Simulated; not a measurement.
**AlCu3: a strain scan and further scans**

The task, for AlCu3: see how energy and stress answer to the strain pattern (0, 0, 0, 1, 0, 0) and measure how stiffly every Cu atom is held.

Method: DFT r2SCAN, scalar-relativistic, plane waves, PAW.

1 further run of the same task is left out (set aside as unsound or not needed).

### Step 1. The structure to begin with

The structure is hexagonal, space group P6_3/mmc (No. 194). Conventional cell: a = 5.155 Å, b = 5.155 Å, c = 4.189 Å, α = 90.00°, β = 90.00°, γ = 120.00°. Al (site symmetry -6m2) has 12 Cu at 2.58 Å in its first shell of neighbours. Cu (site symmetry mm2) is surrounded by 8 Cu at 2.56 to 2.60 Å and 4 Al at 2.58 Å.

As a file:

```
CELL_PARAMETERS angstrom
5.15514 0.00000 0.00000
-2.57757 4.46448 0.00000
0.00000 0.00000 4.18873
ATOMIC_POSITIONS crystal
Al 0.66667 0.33333 0.25000
Al 0.33333 0.66667 0.75000
Cu 0.33093 0.16546 0.75000
Cu 0.83454 0.16546 0.75000
Cu 0.83454 0.66907 0.75000
Cu 0.66907 0.83454 0.25000
Cu 0.16546 0.83454 0.25000
Cu 0.16546 0.33093 0.25000
```

It goes back to an entry of the Materials Project, which need not be the stable form.

It is the result of an earlier relaxation at this level (volume 12.05 Å³/atom; gap on the mesh: none (metal)).

### Step 2. Zero of the scan

File input.yaml:

```yaml
crystal:
  lattice:
    - [5.1551420882, 0.0, 0.0]
    - [-2.5775710441, 4.4644840085, 0.0]
    - [0.0, 0.0, 4.1887273067]
  atoms:
    - { symbol: Al, position: [0.6666666667, 0.3333333333, 0.25] }
    - { symbol: Al, position: [0.3333333333, 0.6666666667, 0.75] }
    - { symbol: Cu, position: [0.3309267938, 0.1654633969, 0.75] }
    - { symbol: Cu, position: [0.8345366031, 0.1654633969, 0.75] }
    - { symbol: Cu, position: [0.8345366031, 0.6690732062, 0.75] }
    - { symbol: Cu, position: [0.6690732062, 0.8345366031, 0.25] }
    - { symbol: Cu, position: [0.1654633969, 0.8345366031, 0.25] }
    - { symbol: Cu, position: [0.1654633969, 0.3309267938, 0.25] }
basis:
  ecutwfc: 500
kpoints:
  mp_grid: { grid: [12, 12, 10] }
hamiltonian:
  xc: r2scan
scf:
  occupations: { method: gaussian, width: 0.15 }
output:
  forces: true
  stress: true
  eigenvalues: true
```

Started as:

```sh
dft run input.yaml --threads 2 --pin off --max-ram 5120MiB --backend cpu --events-out ev --progress --plain --runs-dir out
```

Standard output (excerpt; [...] marks lines left out):

```text
Warning: RAYON_NUM_THREADS=2 ignored (pool sized by the plan → 2); use --threads N
[...]
Pseudopotentials: kind: paw
Pseudopotential: Al, paw, valence charge 3, recommended cutoff 500 eV (meta_gga), Al.paw
Pseudopotential: Cu, paw, valence charge 19, recommended cutoff 500 eV (meta_gga), Cu.paw
Functional definition: r2SCAN
[...]
Crystal: 8 atoms, lattice volume = 96.404 Å³
Basis set: ecut = 500 eV, 2439 PW (Γ), exchange–correlation on 160×160×128 points (64 copies of the dense FFT grid, shifted against one another)
Bands: 72, of which v1, the nominal top of the filled ones, is band 60 counted from 1 (59 counted from 0)
Symmetry: 24 space group operations
Space group: P63/mmc (ITA 194), of the structure as read, at distance tolerance 4.6e-5 Å
k-points: 114 of 1440
[...]
SCF iter   1: F=—  HF=-40869.963350 eV  |F-HF|=—  |Δ(HF+E_count)|=         —  Δρ=3.65e-2  dr2=7.87e-1  dr2_τ=1.56e-2  ethr=1.77e-3  ⟨swp⟩=5.2  Hψ=29567  notcnv=0  defer=45
[...]
SCF iter   8: F=-40869.853523 eV  HF=-40869.853523 eV  |F-HF|=7.68e-9  |Δ(HF+E_count)|=   1.35e-9  Δρ=4.91e-6  dr2=1.25e-8  dr2_τ=3.56e-10  ethr=8.33e-11  ⟨swp⟩=7.0  Hψ=35418  notcnv=0
[...]
SCF converged after 8 iterations
Free energy (F): -40869.853523 eV
[...]
E sigma→0 (E₀):  -40869.840616 eV
Entropy (-TS):   -0.025814 eV (-3.227 meV/atom)
Fermi energy:    15.262464 eV
[...]
--- Forces (eV/Å), atoms counted from 1 ---
  atom   1  Al     0.00000000     0.00000000     0.00000000
  atom   2  Al    -0.00000000     0.00000000     0.00000000
  atom   3  Cu     0.00138958     0.00080227     0.00000000
  atom   4  Cu    -0.00138958     0.00080227     0.00000000
  atom   5  Cu    -0.00000000    -0.00160455     0.00000000
  atom   6  Cu    -0.00138958    -0.00080227     0.00000000
  atom   7  Cu     0.00138958    -0.00080227     0.00000000
  atom   8  Cu    -0.00000000     0.00160455     0.00000000
[...]
--- Stress (GPa, compression-positive) ---
        0.038425       0.000000       0.000000
        0.000000       0.038425       0.000000
        0.000000       0.000000      -0.019564
  P = ⅓ Tr σ = 0.0191 GPa (0.191 kbar)
--- Band table (eV; the first three rows and the last of 114) ---
[...]
```

It took 57 s on 2 threads of Arm Neoverse V1, shared host; peak memory 1 GiB.

The reference gives a free energy of -40869.8535 eV, pressure 0.02 GPa, largest force 0.002 eV/Å and gap on the mesh none (metal).

### Step 3. Setting up a strain scan

The cell is strained by ε times the Voigt pattern (0, 0, 0, 1, 0, 0) (xx, yy, zz, yz, xz, xy; engineering shear), with fractional coordinates fixed (clamped ions). The stress on the pattern is the sum of the stress components weighted by it, tension positive.

### Step 4. ε = -0.0600

Changes to input.yaml since step 2:

```diff
@@ -3,4 +3,4 @@
     - [5.1551420882, 0.0, 0.0]
-    - [-2.5775710441, 4.4644840085, 0.0]
-    - [0.0, 0.0, 4.1887273067]
+    - [-2.5775710441, 4.4644840085, -0.1339345203]
+    - [0.0, -0.1256618192, 4.1887273067]
   atoms:
```

Started as:

```sh
dft run input.yaml --threads 2 --pin off --max-ram 5120MiB --backend cpu --events-out ev --progress --plain --runs-dir out
```

Standard output (excerpt; [...] marks lines left out):

```text
Warning: RAYON_NUM_THREADS=2 ignored (pool sized by the plan → 2); use --threads N
[...]
Pseudopotentials: kind: paw
Pseudopotential: Al, paw, valence charge 3, recommended cutoff 500 eV (meta_gga), Al.paw
Pseudopotential: Cu, paw, valence charge 19, recommended cutoff 500 eV (meta_gga), Cu.paw
Functional definition: r2SCAN
[...]
Crystal: 8 atoms, lattice volume = 96.317 Å³
Basis set: ecut = 500 eV, 2465 PW (Γ), exchange–correlation on 160×160×128 points (64 copies of the dense FFT grid, shifted against one another)
Bands: 72, of which v1, the nominal top of the filled ones, is band 60 counted from 1 (59 counted from 0)
Symmetry: 4 space group operations
Space group: C2/m (ITA 12), of the structure as read, at distance tolerance 4.6e-5 Å
k-points: 398 of 1440
[...]
SCF converged after 10 iterations
Free energy (F): -40869.794262 eV
[...]
E sigma→0 (E₀):  -40869.782528 eV
Entropy (-TS):   -0.023469 eV (-2.934 meV/atom)
Fermi energy:    15.293142 eV
[...]
--- Forces (eV/Å), atoms counted from 1 ---
  atom   1  Al     0.00000000    -0.03525697    -0.00348234
  atom   2  Al     0.00000000     0.03525697     0.00348234
  atom   3  Cu     0.00482372     0.03914963     0.00064123
  atom   4  Cu    -0.00482372     0.03914963     0.00064123
  atom   5  Cu     0.00000000     0.03990725     0.01185287
  atom   6  Cu    -0.00482372    -0.03914963    -0.00064123
  atom   7  Cu     0.00482372    -0.03914963    -0.00064123
  atom   8  Cu     0.00000000    -0.03990725    -0.01185287
[...]
--- Stress (GPa, compression-positive) ---
        0.237462       0.000000       0.000000
        0.000000      -0.088373       3.435116
        0.000000       3.435116       1.050493
  P = ⅓ Tr σ = 0.3999 GPa (3.999 kbar)
--- Band table (eV; the first three rows and the last of 398) ---
[...]
```

Wall time 3.7 min (2 threads of Arm Neoverse V1, shared host); peak memory 2.3 GiB.

### Step 5. ε = 0.0450

Changes to input.yaml since step 4:

```diff
@@ -3,4 +3,4 @@
     - [5.1551420882, 0.0, 0.0]
-    - [-2.5775710441, 4.4644840085, -0.1339345203]
-    - [0.0, -0.1256618192, 4.1887273067]
+    - [-2.5775710441, 4.4644840085, 0.1004508902]
+    - [0.0, 0.0942463644, 4.1887273067]
   atoms:
```

Started as:

```sh
dft run input.yaml --threads 2 --pin off --max-ram 5120MiB --backend cpu --events-out ev --progress --plain --runs-dir out
```

Standard output (excerpt; [...] marks lines left out):

```text
Warning: RAYON_NUM_THREADS=2 ignored (pool sized by the plan → 2); use --threads N
[...]
Pseudopotentials: kind: paw
Pseudopotential: Al, paw, valence charge 3, recommended cutoff 500 eV (meta_gga), Al.paw
Pseudopotential: Cu, paw, valence charge 19, recommended cutoff 500 eV (meta_gga), Cu.paw
Functional definition: r2SCAN
[...]
Crystal: 8 atoms, lattice volume = 96.355 Å³
Basis set: ecut = 500 eV, 2455 PW (Γ), exchange–correlation on 160×160×128 points (64 copies of the dense FFT grid, shifted against one another)
Bands: 72, of which v1, the nominal top of the filled ones, is band 60 counted from 1 (59 counted from 0)
Symmetry: 4 space group operations
Space group: C2/m (ITA 12), of the structure as read, at distance tolerance 4.6e-5 Å
k-points: 398 of 1440
[...]
SCF converged after 10 iterations
Free energy (F): -40869.821071 eV
[...]
E sigma→0 (E₀):  -40869.809263 eV
Entropy (-TS):   -0.023615 eV (-2.952 meV/atom)
Fermi energy:    15.277767 eV
[...]
--- Forces (eV/Å), atoms counted from 1 ---
  atom   1  Al     0.00000000    -0.02053597     0.00149855
  atom   2  Al    -0.00000000     0.02053597    -0.00149855
  atom   3  Cu     0.00371933     0.02339593     0.00096639
  atom   4  Cu    -0.00371933     0.02339593     0.00096639
  atom   5  Cu    -0.00000000     0.02246533    -0.00768656
  atom   6  Cu    -0.00371933    -0.02339593    -0.00096639
  atom   7  Cu     0.00371933    -0.02339593    -0.00096639
  atom   8  Cu     0.00000000    -0.02246533     0.00768656
[...]
--- Stress (GPa, compression-positive) ---
        0.119793       0.000000       0.000000
        0.000000      -0.069073      -2.489588
        0.000000      -2.489588       0.646278
  P = ⅓ Tr σ = 0.2323 GPa (2.323 kbar)
--- Band table (eV; the first three rows and the last of 398) ---
[...]
```

Run time: 3.6 min. Hardware: 2 threads of Arm Neoverse V1, shared host; peak memory 2.3 GiB.

### Step 6. ε = -0.0300

Changes to input.yaml since step 5:

```diff
@@ -3,4 +3,4 @@
     - [5.1551420882, 0.0, 0.0]
-    - [-2.5775710441, 4.4644840085, 0.1004508902]
-    - [0.0, 0.0942463644, 4.1887273067]
+    - [-2.5775710441, 4.4644840085, -0.0669672601]
+    - [0.0, -0.0628309096, 4.1887273067]
   atoms:
@@ -26 +26,5 @@
   eigenvalues: true
+  write_density: true
+  write_potential: true
+  elf: true
+  volumetric_format: npy
```

Started as:

```sh
dft run input.yaml --threads 2 --pin off --max-ram 5120MiB --backend cpu --events-out ev --progress --plain --runs-dir out
```

Standard output (excerpt; [...] marks lines left out):

```text
Warning: RAYON_NUM_THREADS=2 ignored (pool sized by the plan → 2); use --threads N
[...]
Pseudopotentials: kind: paw
Pseudopotential: Al, paw, valence charge 3, recommended cutoff 500 eV (meta_gga), Al.paw
Pseudopotential: Cu, paw, valence charge 19, recommended cutoff 500 eV (meta_gga), Cu.paw
Functional definition: r2SCAN
[...]
Crystal: 8 atoms, lattice volume = 96.382 Å³
Basis set: ecut = 500 eV, 2437 PW (Γ), exchange–correlation on 160×160×128 points (64 copies of the dense FFT grid, shifted against one another)
Bands: 72, of which v1, the nominal top of the filled ones, is band 60 counted from 1 (59 counted from 0)
Symmetry: 4 space group operations
Space group: C2/m (ITA 12), of the structure as read, at distance tolerance 4.6e-5 Å
k-points: 398 of 1440
[...]
SCF converged after 10 iterations
Free energy (F): -40869.839482 eV
[...]
E sigma→0 (E₀):  -40869.827265 eV
Entropy (-TS):   -0.024433 eV (-3.054 meV/atom)
Fermi energy:    15.267656 eV
[...]
--- Forces (eV/Å), atoms counted from 1 ---
  atom   1  Al     0.00000000    -0.00942567    -0.00048095
  atom   2  Al    -0.00000000     0.00942567     0.00048095
  atom   3  Cu     0.00264906     0.01136134    -0.00139480
  atom   4  Cu    -0.00264906     0.01136134    -0.00139480
  atom   5  Cu    -0.00000000     0.00931556     0.00456811
  atom   6  Cu    -0.00264906    -0.01136134     0.00139480
  atom   7  Cu     0.00264906    -0.01136134     0.00139480
  atom   8  Cu     0.00000000    -0.00931556    -0.00456811
[...]
--- Stress (GPa, compression-positive) ---
        0.053450       0.000000      -0.000000
        0.000000      -0.024106       1.592927
       -0.000000       1.592927       0.311086
  P = ⅓ Tr σ = 0.1135 GPa (1.135 kbar)
--- Band table (eV; the first three rows and the last of 398) ---
[...]
```

It took 5 min on 2 threads of Arm Neoverse V1, shared host; peak memory 2.3 GiB.

The maps below are laid out on this run's own conventional cell (a, b, c = 8.930, 5.155, 4.189 Å).

Density in a lattice plane of the grid's cell (edges 8.93 and 5.16 Å, at 0.250 of the third edge), which holds Al and Cu.

Ten even steps from '0' (0.06 e/Å³) to '9' (57.92 e/Å³):
```
000020000000000000000000
000000000020000000000021
000000000393000000000393
000000000021000000000020
000000000000000020000000
000000000000000393000000
000000000000000020000000
000000000021000000000020
000000000393000000000393
000000000020000000000021
000020000000000000000000
000393000000000000000000
```
Columns run along the first of these edges and rows up along the second, over one cell in 24 and 12 even steps from the bottom left corner. Atoms in the plane (fractional): Al at (0.17, 0.50), Al at (0.67, 0.00), Cu at (0.42, 0.75), Cu at (0.92, 0.25), Cu at (0.42, 0.25), Cu at (0.92, 0.75), Cu at (0.17, 0.00), Cu at (0.67, 0.50).

ELF in the same plane.

Values, 6 rows by 12 columns:
```
0.17 0.23 0.19 0.22 0.17 0.43 0.18 0.54 0.42 0.49 0.19 0.46
0.18 0.54 0.42 0.49 0.19 0.46 0.17 0.23 0.19 0.22 0.18 0.43
0.38 0.24 0.11 0.32 0.44 0.24 0.29 0.20 0.90 0.19 0.34 0.25
0.18 0.54 0.42 0.49 0.19 0.46 0.17 0.23 0.19 0.22 0.17 0.43
0.17 0.23 0.19 0.22 0.18 0.43 0.18 0.54 0.42 0.49 0.19 0.46
0.29 0.20 0.90 0.19 0.34 0.25 0.38 0.24 0.11 0.32 0.44 0.24
```
Columns run along the first of these edges and rows up along the second, over one cell in 12 and 6 even steps from the bottom left corner. Atoms in the plane (fractional): Al at (0.17, 0.50), Al at (0.67, 0.00), Cu at (0.42, 0.75), Cu at (0.92, 0.25), Cu at (0.42, 0.25), Cu at (0.92, 0.75), Cu at (0.17, 0.00), Cu at (0.67, 0.50).

Both are smooth fields of the valence electrons: close to the nuclei they are not physical.

The highest ELF values outside the cores: 0.57 beside Al, off the lines to its neighbours, 1.1 Å from Al.

### Step 7. All points together

Collected from the runs (energy zero: the undisturbed cell):

```csv
ε,ΔE (meV/atom),stress on the pattern (GPa),pressure (GPa)
-0.0600,7.4,-3.44,0.4
-0.0300,1.8,-1.59,0.1
0.0000,0.0,0.00,0.0
0.0450,4.1,2.49,0.2
```

### Step 8. The scan: a sublattice displacement scan

Every Cu atom is moved by x along the Cartesian unit vector (-1.000, 0.000, 0.000); the cell and all other atoms stay fixed. Forces below are components along that vector, summed over the moved atoms.

(Part 1 of 2 ends here.)
